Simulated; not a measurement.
# Sn(eta1-allyl)H3 (C₃H₈Sn): Born-Oppenheimer dynamics

What does Sn(eta1-allyl)H3 (C₃H₈Sn) do in its first 15 fs at constant energy, with the temperature set to 300 K?

Computed with an electronic-structure code, Gaussian basis. Level: BLYP/def2-SVP.

5 further runs of the same task are left out: 1 that didn't finish, 4 set aside as unsound or not needed. Runs told in other sessions of the task aren't counted.

## 1. The relaxed structure

The structure was relaxed beforehand with PBE-D4/def2-SVP. Sn takes the def2 core potential; no spin-orbit term is included.

12 atoms, charge 0, spin multiplicity 1.

Atoms are counted from 1 here; the program's logs count them from 0.

Bond lengths: Sn1–C2 2.201 Å, Sn1–H10 1.731 Å, Sn1–H11 1.729 Å, Sn1–H12 1.734 Å, C2–C3 1.490 Å, C2–H5 1.109 Å, C2–H6 1.109 Å, C3–C4 1.348 Å, C3–H7 1.107 Å, C4–H8 1.103 Å, C4–H9 1.101 Å. Angles: C2–Sn1–H10 109.0°, C2–Sn1–H11 108.7°, C2–Sn1–H12 110.5°, H10–Sn1–H11 109.4°, H10–Sn1–H12 109.3°, H11–Sn1–H12 109.8°, Sn1–C2–C3 110.7°, Sn1–C2–H5 105.7°, Sn1–C2–H6 106.6°, C3–C2–H5 112.4°, C3–C2–H6 112.5°, H5–C2–H6 108.7°, C2–C3–C4 125.8°, C2–C3–H7 115.8°, C4–C3–H7 118.3°, C3–C4–H8 121.5°, C3–C4–H9 121.4°, H8–C4–H9 117.1°.

## 2. Dynamics

Input file in.yaml:

```yaml
crystal:
  periodic: [false, false, false]
  atoms:
    - {symbol: Sn, position_ang: [-0.087190, -0.721224, -1.783016]}
    - {symbol: C, position_ang: [-0.110252, -0.791365, 0.417205]}
    - {symbol: C, position_ang: [0.517348, 0.432752, 0.989776]}
    - {symbol: C, position_ang: [-0.139605, 1.469680, 1.547769]}
    - {symbol: H, position_ang: [0.437754, -1.715590, 0.693190]}
    - {symbol: H, position_ang: [-1.171232, -0.904031, 0.718792]}
    - {symbol: H, position_ang: [1.620363, 0.487217, 0.917447]}
    - {symbol: H, position_ang: [-1.238777, 1.471356, 1.644798]}
    - {symbol: H, position_ang: [0.398261, 2.351416, 1.928620]}
    - {symbol: H, position_ang: [1.528685, -0.410779, -2.320216]}
    - {symbol: H, position_ang: [-1.124153, 0.558838, -2.308852]}
    - {symbol: H, position_ang: [-0.631214, -2.228260, -2.445514]}
basis:
  gaussian: {orbitals: def2-SVP}
hamiltonian: {xc: {name: BLYP}}
md: {timestep: 1 fs, n_steps: 15, ensemble: nve, temperature: 300, initial_velocities: maxwell_boltzmann, seed: 677}
scf: {omitted_lower_state_checks: [starts]}
```

The run is started by

```
dft run in.yaml --threads 4 --pin off --events-out ev --progress --plain --max-ram 3916MiB
```

The program printed (excerpt; [...] marks lines left out):

```text
Functional definition: BLYP
  name "BLYP"
  cite "Becke, Phys. Rev. A 38, 3098 (1988) doi:10.1103/PhysRevA.38.3098"
  cite "Lee, Yang & Parr, Phys. Rev. B 37, 785 (1988) doi:10.1103/PhysRevB.37.785"
[...]
1229 factors; their error is unknown
[...]
mean field -9065.33015410 eV, -333.1447384616 hartree, gradient 6.8e-5 eV, S^2 0.000000; 0 other end points of the search recorded, 0 dependent functions left out
[...]
reference -9065.33052906 eV, -333.1447522413 hartree; 24, 24 occupied and 84, 84 virtual orbitals, 1229 factors
md step     0: t =     0.00 fs  T =   300.0 K  F+E_penalty+E_count = -9065.33015410 eV  E_kin = 0.387780 eV  conserved = -9064.94237410 eV  (26 SCF iters)
[...]
md step     4: t =     4.00 fs  T =   175.6 K  F+E_penalty+E_count = -9065.16633190 eV  E_kin = 0.227013 eV  conserved = -9064.93931847 eV  (32 SCF iters)
[...]
md step     8: t =     8.00 fs  T =   110.2 K  F+E_penalty+E_count = -9065.08053251 eV  E_kin = 0.142428 eV  conserved = -9064.93810487 eV  (32 SCF iters)
[...]
md step    12: t =    12.00 fs  T =   163.6 K  F+E_penalty+E_count = -9065.15130009 eV  E_kin = 0.211408 eV  conserved = -9064.93989247 eV  (32 SCF iters)
[...]
md step    14: t =    14.00 fs  T =   161.3 K  F+E_penalty+E_count = -9065.14746199 eV  E_kin = 0.208497 eV  conserved = -9064.93896451 eV  (31 SCF iters)
[...]
md step    15: t =    15.00 fs  T =   172.4 K  F+E_penalty+E_count = -9065.16299067 eV  E_kin = 0.222878 eV  conserved = -9064.94011274 eV  (12 SCF iters)
Total energy: -9065.16337112 eV, -333.1386093001 hartree
Atom 0 at    -0.089690    -0.722359    -1.792401 Å, force     0.011124     0.100179     0.404324 eV/Å
Atom 1 at    -0.080634    -0.840034     0.483527 Å, force     0.089741    -0.065206    -0.572375 eV/Å
Atom 2 at     0.480354     0.430992     0.989906 Å, force     0.178999     1.957315     1.037410 eV/Å
Atom 3 at    -0.141003     1.523828     1.567758 Å, force     0.160906    -1.615052    -0.461216 eV/Å
Atom 4 at     0.568377    -1.692202     0.769831 Å, force    -0.120600    -0.093054    -0.184279 eV/Å
Atom 5 at    -1.125284    -1.047300     0.752102 Å, force    -0.214312     0.050052     0.270590 eV/Å
Atom 6 at     1.591389     0.565316     0.923787 Å, force    -0.402113    -0.336859    -0.222123 eV/Å
Atom 7 at    -1.215500     1.544354     1.808214 Å, force    -0.112665    -0.032706    -0.183980 eV/Å
Atom 8 at     0.436514     2.382999     1.912225 Å, force     0.241259     0.212384    -0.002903 eV/Å
Atom 9 at     1.533125    -0.645712    -2.289155 Å, force     0.575101     0.249592    -0.097789 eV/Å
Atom 10 at    -0.963469     0.685316    -2.304277 Å, force    -0.009416    -0.010095     0.064004 eV/Å
Atom 11 at    -0.606512    -2.093238    -2.669198 Å, force    -0.398023    -0.416551    -0.051663 eV/Å
Dipole moment:    -0.035098    -0.093769     0.102532 e Å
Checks for a lower state left out: starts
```

Wall time 18 s (4 threads of Arm Neoverse V1, shared host).

## 3. Frames and traces

Step by step, with energies from the first frame:

| time (fs) | T (K) | potential (meV) | conserved (meV) | Sn1–H10 (Å) |
| --- | --- | --- | --- | --- |
| 0.0 | 300 | 0.0 | 0.00 | 1.731 |
| 1.0 | 286 | 18.5 | 0.73 | 1.748 |
| 2.0 | 249 | 68.1 | 2.58 | 1.765 |
| 3.0 | 209 | 121.3 | 3.50 | 1.779 |
| 4.0 | 176 | 163.8 | 3.06 | 1.789 |
| 5.0 | 147 | 200.8 | 2.88 | 1.795 |
| 6.0 | 121 | 234.5 | 3.62 | 1.795 |
| 7.0 | 106 | 254.6 | 4.40 | 1.791 |
| 8.0 | 110 | 249.6 | 4.27 | 1.781 |
| 9.0 | 131 | 221.9 | 3.10 | 1.768 |
| 10.0 | 155 | 189.4 | 1.67 | 1.753 |
| 11.0 | 167 | 173.4 | 1.29 | 1.737 |
| 12.0 | 164 | 178.9 | 2.48 | 1.722 |
| 13.0 | 157 | 188.0 | 3.74 | 1.709 |
| 14.0 | 161 | 182.7 | 3.41 | 1.701 |
| 15.0 | 172 | 167.2 | 2.26 | 1.699 |

Positions (Å) and forces (eV/Å) at 15.0 fs:

```xyz
12

Sn   -0.090   -0.722   -1.792    0.011    0.100    0.404
C    -0.081   -0.840    0.484    0.090   -0.065   -0.572
C     0.480    0.431    0.990    0.179    1.957    1.037
C    -0.141    1.524    1.568    0.161   -1.615   -0.461
H     0.568   -1.692    0.770   -0.121   -0.093   -0.184
H    -1.125   -1.047    0.752   -0.214    0.050    0.271
H     1.591    0.565    0.924   -0.402   -0.337   -0.222
H    -1.216    1.544    1.808   -0.113   -0.033   -0.184
H     0.437    2.383    1.912    0.241    0.212   -0.003
H     1.533   -0.646   -2.289    0.575    0.250   -0.098
H    -0.963    0.685   -2.304   -0.009   -0.010    0.064
H    -0.607   -2.093   -2.669   -0.398   -0.417   -0.052
```

## 4. What came out

| quantity | value |
| --- | --- |
| length | 15 steps of 1.0 fs |
| temperature, first and last frame | 300, 172 K |
| temperature, second half | mean 152 K, from 110 to 172 K |
| swing of the potential | 255 meV |
| largest change of the conserved energy | 4.40 meV |
| range of Sn1–H10 | 1.699 to 1.795 Å |

**Reading.** The conserved energy moves by 4.40 meV, 1.7 % of the potential's swing, so the step is short enough for this stretch. Sn1–H10 swings most, by 0.10 Å; no bond breaks. A run of 15 fs gives no averages.
